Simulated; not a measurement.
# ZnO: a line through a two-coordinate scan, part 2 of 2

How does the energy of ZnO (P6_3mc, No. 186; 4 atoms in the cell) vary with normal strain along z, at amplitude of mode 7 (346 cm⁻¹) = −0.044 Å?

DFT PBE, scalar-relativistic, plane waves, PAW.

## (6) Grid point (−0.044 Å, 0.00 %)

input.yaml

```yaml
crystal:
  lattice:
    - [3.2797238684, 0.0, 0.0]
    - [-1.6398619342, 2.8403241874, 0.0]
    - [0.0, 0.0, 5.2937796598]
  atoms:
    - { symbol: Zn, position: [0.3333333333, 0.6666666667, 0.0035016513] }
    - { symbol: Zn, position: [0.6666666667, 0.3333333333, 0.5035016513] }
    - { symbol: O, position: [0.3333333333, 0.6666666667, 0.3723634336] }
    - { symbol: O, position: [0.6666666667, 0.3333333333, 0.8723634336] }
basis:
  ecutwfc: 520.0
kpoints:
  mp_grid: { grid: [9, 9, 6] }
hamiltonian:
  xc: pbe
  pseudopotentials: { kind: paw, paw: { folder: soft_1 } }
scf:
  occupations: { method: gaussian, width: 0.05 }
output:
  forces: true
  stress: true
  eigenvalues: true
```

On the command line:

```console
dft run input.yaml --threads 1 --pin off --max-ram 2048MiB --backend cpu --events-out ev --progress --plain --runs-dir out
```

Output:

```text
[... 34 lines left out ...]
SCF 1 converged in 9 iterations: F = -7773.702608 eV  dr2 = 1.46e-8
SCF converged after 9 iterations
Free energy (F): -7773.702608 eV
Harris-Foulkes:  -7773.702608 eV  (|F-HF|=1.93e-8)
Internal energy: -7773.702608 eV  (E = F + TS)
E sigma→0 (E₀):  -7773.702608 eV
Fermi energy:    7.026568 eV
--- Per-component energies (eV) ---
  E_band       = 48.974554
  E_kinetic    = 627.305500
  E_local      = -4495.438480  (includes V_loc(G=0)·N_el)
  E_nonlocal   = 1758.072608
  E_hartree    = 1689.139253
  E_xc         = -297.623122
  E_vxc        = -281.616661  (∫ρ·V_xc dr)
  E_paw        = -4127.518778  (= ΣΔE_a)
  E_vpaw       = -937.628145  (= ΣTr[D̂ρ^β])
  E_aug_tail   = 0.000638  (compensation charges beyond the density's cutoff)
  E_ewald      = -2927.640228
  E_smearing   = -0.000000  (= −TS)
  E_closure    = -0.000000  (closes the sum)
  Σ components = -7773.702608   (vs F -7773.702608, Δ=0.00e0)
--- Forces (eV/Å), atoms counted from 1 ---
  atom   1  Zn    -0.00000000    -0.00000000    -0.36569980
  atom   2  Zn     0.00000000     0.00000000    -0.36569980
  atom   3  O      0.00000000    -0.00000000     0.36568185
  atom   4  O     -0.00000000     0.00000000     0.36568185
  max |Σ_I F_I| component: 3.59e-5 eV/Å
--- Stress (GPa, compression-positive) ---
       -1.266831      -0.000000       0.000000
        0.000000      -1.266831      -0.000000
        0.000000      -0.000000       3.144480
  P = ⅓ Tr σ = 0.2036 GPa (2.036 kbar)
--- Band table (eV; the first three rows and the last of 48) ---
  k-point 0: bands = ["-11.1561", "-10.4615", "1.0484", "1.1544", "1.1544", "1.2274", "1.3777", "1.3777", "2.1749", "2.1749", "2.3741", "2.3741", "2.5721", "5.8139", "5.8139", "6.6172", "6.6491", "6.6491", "7.4017", "11.8310", "14.7769", "19.4318"]
  k-point 1: bands = ["-11.1119", "-10.5105", "1.0057", "1.0840", "1.1631", "1.1631", "1.3555", "1.3555", "2.1931", "2.1931", "2.3665", "2.3665", "2.9041", "5.8713", "5.8713", "6.0433", "6.5946", "6.5946", "8.0521", "11.5790", "15.0073", "19.4387"]
  k-point 2: bands = ["-10.9896", "-10.6425", "0.9031", "0.9129", "1.1912", "1.1912", "1.3011", "1.3011", "2.2395", "2.2395", "2.3407", "2.3407", "3.6109", "5.2426", "6.0269", "6.0269", "6.4445", "6.4445", "9.0342", "10.9245", "15.6536", "18.0672"]
  k-point 47: bands = ["-10.3417", "-10.3417", "1.0789", "1.0789", "1.3156", "1.3156", "1.8477", "1.8477", "2.1863", "2.1863", "2.6640", "2.6640", "3.0462", "3.0462", "4.1756", "4.1756", "5.4436", "5.4436", "14.4982", "14.4982", "14.5181", "14.5181"]
```

Wall time 16 s (1 thread of Arm Neoverse N1, shared host); peak memory 0.35 GiB.

That is 19 meV from the zero.

## (7) Grid point (−0.044 Å, 2.33 %)

Changes to input.yaml since step 6:

```diff
@@ -4,3 +4,3 @@
     - [-1.6398619342, 2.8403241874, 0.0]
-    - [0.0, 0.0, 5.2937796598]
+    - [0.0, 0.0, 5.4171247259]
   atoms:
```

On the command line:

```console
dft run input.yaml --threads 1 --pin off --max-ram 2048MiB --backend cpu --events-out ev --progress --plain --runs-dir out
```

Output:

```text
Warning: RAYON_NUM_THREADS=1 ignored (pool sized by the plan → 1); use --threads N
[... 9 set-up lines as earlier in the session ...]
Crystal: 4 atoms, lattice volume = 50.463 Å³
Basis set: ecut = 520 eV, 1341 PW (Γ), exchange–correlation on 50×50×90 points (8 copies of the dense FFT grid, shifted against one another)
Bands: 22, of which v1, the nominal top of the filled ones, is band 18 counted from 1 (17 counted from 0)
[... 1 set-up line as earlier in the session ...]
Space group: P63mc (ITA 186), of the structure as read, at distance tolerance 3.7e-5 Å
k-points: 48 of 486 (time reversal used)
[... 8 set-up lines as earlier in the session ...]
SCF iter   1: F=—  HF=-7774.659987 eV  |F-HF|=—  |Δ(HF+E_count)|=         —  Δρ=1.09e-1  dr2=3.17e0  ethr=3.10e-3  ⟨swp⟩=5.9  Hψ=5220  notcnv=0
preconditioner: auto → Resta (q_TF=auto, 2.579 Å⁻¹)  ε∞=6.4  [insulator: Δε(μ)=0.976 eV  Ē_g=13.505 eV  σ=0.050 eV  W_gap=1.00  n_scr=22 (ndim 8)  ℏωp=31.4 eV  f_vac=0.002  D(μ)=0.00/eV (n_scr^D=0)  ε∞_Penn≈6.4]
SCF iter   2: F=—  HF=-7773.808047 eV  |F-HF|=—  |Δ(HF+E_count)|=   8.52e-1  Δρ=2.39e-2  dr2=2.24e-1  ethr=3.10e-3  ⟨swp⟩=2.5  Hψ=2437  notcnv=0
SCF iter   3: F=—  HF=-7773.692948 eV  |F-HF|=—  |Δ(HF+E_count)|=   1.15e-1  Δρ=1.78e-2  dr2=1.40e-1  ethr=6.21e-4  ⟨swp⟩=2.0  Hψ=2400  notcnv=0
SCF iter   4: F=—  HF=-7773.687259 eV  |F-HF|=—  |Δ(HF+E_count)|=   5.69e-3  Δρ=7.82e-3  dr2=1.96e-2  ethr=3.88e-4  ⟨swp⟩=2.0  Hψ=2016  notcnv=0
SCF iter   5: F=—  HF=-7773.699674 eV  |F-HF|=—  |Δ(HF+E_count)|=   1.24e-2  Δρ=2.03e-3  dr2=2.79e-3  ethr=5.44e-5  ⟨swp⟩=2.0  Hψ=2400  notcnv=0
SCF iter   6: F=—  HF=-7773.700091 eV  |F-HF|=—  |Δ(HF+E_count)|=   4.17e-4  Δρ=9.22e-4  dr2=2.81e-4  ethr=7.74e-6  ⟨swp⟩=2.2  Hψ=1861  notcnv=0
SCF iter   7: F=—  HF=-7773.700311 eV  |F-HF|=—  |Δ(HF+E_count)|=   2.19e-4  Δρ=1.94e-4  dr2=9.99e-6  ethr=7.81e-7  ⟨swp⟩=2.0  Hψ=1760  notcnv=0
SCF iter   8: F=—  HF=-7773.700323 eV  |F-HF|=—  |Δ(HF+E_count)|=   1.26e-5  Δρ=3.17e-5  dr2=6.19e-7  ethr=2.78e-8  ⟨swp⟩=2.0  Hψ=1825  notcnv=0
SCF iter   9: F=-7773.700324 eV  HF=-7773.700324 eV  |F-HF|=2.16e-8  |Δ(HF+E_count)|=   1.03e-6  Δρ=4.74e-6  dr2=1.40e-8  ethr=2.78e-10  ⟨swp⟩=7.0  Hψ=5687  notcnv=0
SCF 1 converged in 9 iterations: F = -7773.700324 eV  dr2 = 1.40e-8
SCF converged after 9 iterations
Free energy (F): -7773.700324 eV
Harris-Foulkes:  -7773.700324 eV  (|F-HF|=2.16e-8)
Internal energy: -7773.700324 eV  (E = F + TS)
E sigma→0 (E₀):  -7773.700324 eV
Fermi energy:    6.682813 eV
--- Per-component energies (eV) ---
  E_band       = 39.622345
  E_kinetic    = 625.760755
  E_local      = -4526.734205  (includes V_loc(G=0)·N_el)
  E_nonlocal   = 1757.848396
  E_hartree    = 1700.527961
  E_xc         = -297.152600
  E_vxc        = -280.968364  (∫ρ·V_xc dr)
  E_paw        = -4127.293587  (= ΣΔE_a)
  E_vpaw       = -937.341353  (= ΣTr[D̂ρ^β])
  E_aug_tail   = 0.000625  (compensation charges beyond the density's cutoff)
  E_ewald      = -2906.657669
  E_smearing   = -0.000000  (= −TS)
  E_closure    = 0.000000  (closes the sum)
  Σ components = -7773.700324   (vs F -7773.700324, Δ=0.00e0)
--- Forces (eV/Å), atoms counted from 1 ---
  atom   1  Zn    -0.00000000    -0.00000000    -0.15739509
  atom   2  Zn     0.00000000     0.00000000    -0.15739509
  atom   3  O     -0.00000000     0.00000000     0.15737773
  atom   4  O      0.00000000    -0.00000000     0.15737773
  max |Σ_I F_I| component: 3.47e-5 eV/Å
--- Stress (GPa, compression-positive) ---
       -2.571836       0.000000       0.000000
        0.000000      -2.571836       0.000000
        0.000000       0.000000      -3.543302
  P = ⅓ Tr σ = -2.8957 GPa (-28.957 kbar)
--- Band table (eV; the first three rows and the last of 48) ---
  k-point 0: bands = ["-11.3021", "-10.6739", "0.8229", "0.9157", "0.9157", "1.0165", "1.1149", "1.1149", "1.8861", "1.8861", "2.0617", "2.0617", "2.2803", "5.5915", "5.5915", "6.2568", "6.3426", "6.3426", "7.0205", "11.4818", "14.1752", "19.1825"]
  k-point 1: bands = ["-11.2622", "-10.7182", "0.7877", "0.8857", "0.9243", "0.9243", "1.0960", "1.0960", "1.9015", "1.9015", "2.0542", "2.0542", "2.5911", "5.6428", "5.6428", "5.6743", "6.2933", "6.2933", "7.6693", "11.2075", "14.4269", "18.8243"]
  k-point 2: bands = ["-11.1516", "-10.8377", "0.7118", "0.7181", "0.9508", "0.9508", "1.0492", "1.0492", "1.9411", "1.9411", "2.0300", "2.0300", "3.2631", "4.8671", "5.7822", "5.7822", "6.1578", "6.1578", "8.6381", "10.5245", "15.0923", "17.4006"]
  k-point 47: bands = ["-10.5211", "-10.5211", "0.9189", "0.9189", "1.0766", "1.0766", "1.6230", "1.6230", "1.8873", "1.8873", "2.3435", "2.3435", "2.7452", "2.7452", "3.9095", "3.9095", "5.1004", "5.1004", "13.9283", "13.9283", "14.1510", "14.1510"]
```

It took 17 s on 1 thread of Arm Neoverse N1, shared host; peak memory 0.36 GiB.

On the map this point reads 21 meV.

## (8) Grid point (−0.044 Å, 7.00 %)

Changes to input.yaml since step 7:

```diff
@@ -4,3 +4,3 @@
     - [-1.6398619342, 2.8403241874, 0.0]
-    - [0.0, 0.0, 5.4171247259]
+    - [0.0, 0.0, 5.664344236]
   atoms:
```

On the command line:

```console
dft run input.yaml --threads 1 --pin off --max-ram 2048MiB --backend cpu --events-out ev --progress --plain --runs-dir out
```

Output:

```text
[... 34 lines left out ...]
SCF 1 converged in 9 iterations: F = -7773.574453 eV  dr2 = 1.21e-8
SCF converged after 9 iterations
Free energy (F): -7773.574453 eV
Harris-Foulkes:  -7773.574453 eV  (|F-HF|=2.43e-8)
Internal energy: -7773.574453 eV  (E = F + TS)
E sigma→0 (E₀):  -7773.574453 eV
Fermi energy:    6.038219 eV
--- Per-component energies (eV) ---
  E_band       = 21.831153
  E_kinetic    = 623.084844
  E_local      = -4591.228156  (includes V_loc(G=0)·N_el)
  E_nonlocal   = 1757.459874
  E_hartree    = 1724.549548
  E_xc         = -296.307020
  E_vxc        = -279.798391  (∫ρ·V_xc dr)
  E_paw        = -4126.869600  (= ΣΔE_a)
  E_vpaw       = -936.785554  (= ΣTr[D̂ρ^β])
  E_aug_tail   = 0.000618  (compensation charges beyond the density's cutoff)
  E_ewald      = -2864.264561
  E_smearing   = -0.000000  (= −TS)
  E_closure    = 0.000000  (closes the sum)
  Σ components = -7773.574453   (vs F -7773.574453, Δ=0.00e0)
--- Forces (eV/Å), atoms counted from 1 ---
  atom   1  Zn     0.00000000     0.00000000     0.01237120
  atom   2  Zn     0.00000000    -0.00000000     0.01237120
  atom   3  O     -0.00000000    -0.00000000    -0.01238711
  atom   4  O     -0.00000000     0.00000000    -0.01238711
  max |Σ_I F_I| component: 3.18e-5 eV/Å
--- Stress (GPa, compression-positive) ---
       -4.706180      -0.000000      -0.000000
        0.000000      -4.706180      -0.000000
       -0.000000      -0.000000     -13.250219
  P = ⅓ Tr σ = -7.5542 GPa (-75.542 kbar)
--- Band table (eV; the first three rows and the last of 48) ---
  k-point 0: bands = ["-11.5878", "-11.0766", "0.3804", "0.4515", "0.4515", "0.6044", "0.6086", "0.6086", "1.3285", "1.3285", "1.4633", "1.4633", "1.7431", "5.1722", "5.1722", "5.5732", "5.7762", "5.7762", "6.2970", "10.7990", "13.0809", "18.0301"]
  k-point 1: bands = ["-11.5552", "-11.1126", "0.3577", "0.4591", "0.4591", "0.4943", "0.5949", "0.5949", "1.3395", "1.3395", "1.4566", "1.4566", "2.0167", "4.9787", "5.2131", "5.2131", "5.7362", "5.7362", "6.9431", "10.4833", "13.3737", "17.4032"]
  k-point 2: bands = ["-11.4651", "-11.2097", "0.3104", "0.3471", "0.4821", "0.4821", "0.5601", "0.5601", "1.3684", "1.3684", "1.4363", "1.4363", "2.6260", "4.1676", "5.3245", "5.3245", "5.6265", "5.6265", "7.8879", "9.7565", "14.0703", "16.1934"]
  k-point 47: bands = ["-10.8664", "-10.8664", "0.5822", "0.5822", "0.6040", "0.6040", "1.1721", "1.1721", "1.3141", "1.3141", "1.7292", "1.7292", "2.2052", "2.2052", "3.4251", "3.4251", "4.4869", "4.4869", "12.8649", "12.8649", "13.4483", "13.4483"]
```

Run time: 18 s. Hardware: 1 thread of Arm Neoverse N1, shared host; peak memory 0.36 GiB.

Energy on the map's scale: 147 meV.

## (9) What came out

The summary covers parts 1 to 2.

| normal strain along z (%) | step | energy (meV) | slope (meV per %) | pressure (GPa) | band gap on the k-mesh (eV) | largest force on an atom (eV/Å) |
| --- | --- | --- | --- | --- | --- | --- |
| −7.00 | 3 | 387 | −105 | 14.1 | 0.84 | 1.76 |
| −4.67 | 4 | 188 | −67 | 8.5 | 0.82 | 1.14 |
| −2.33 | 5 | 70 | −35 | 4.0 | 0.80 | 0.68 |
| 0.00 | 6 | 19 | −10 | 0.2 | 0.75 | 0.37 |
| 2.33 | 7 | 21 | 11 | −2.9 | 0.68 | 0.16 |
| 4.67 | – | 67 | 28 | −5.5 | 0.60 | 0.04 |
| 7.00 | 8 | 147 | 41 | −7.6 | 0.52 | 0.01 |

Energies count from the relaxed high-symmetry cell. Rows without a step come from runs not printed here or follow by symmetry. Slopes come from the forces (and the stress, where the cell changes), not from differences of energies.

Along the line the energy is lowest at 0.00 %, 19 meV from the zero. A fit to energies and slopes at the lowest point and its two neighbours puts the minimum at 1.037 %, with a curvature of about 8.9 meV per %². The highest point computed, at −7.00 %, lies 368 meV above the lowest. This is one cut through a surface in two coordinates; the map's lowest point lies off it. With the other coordinates free, the energies away from the reference would be the same or lower.

The gaps are Kohn-Sham values of a semilocal functional, not quasiparticle or optical gaps. Such gaps usually fall short of the measured ones.
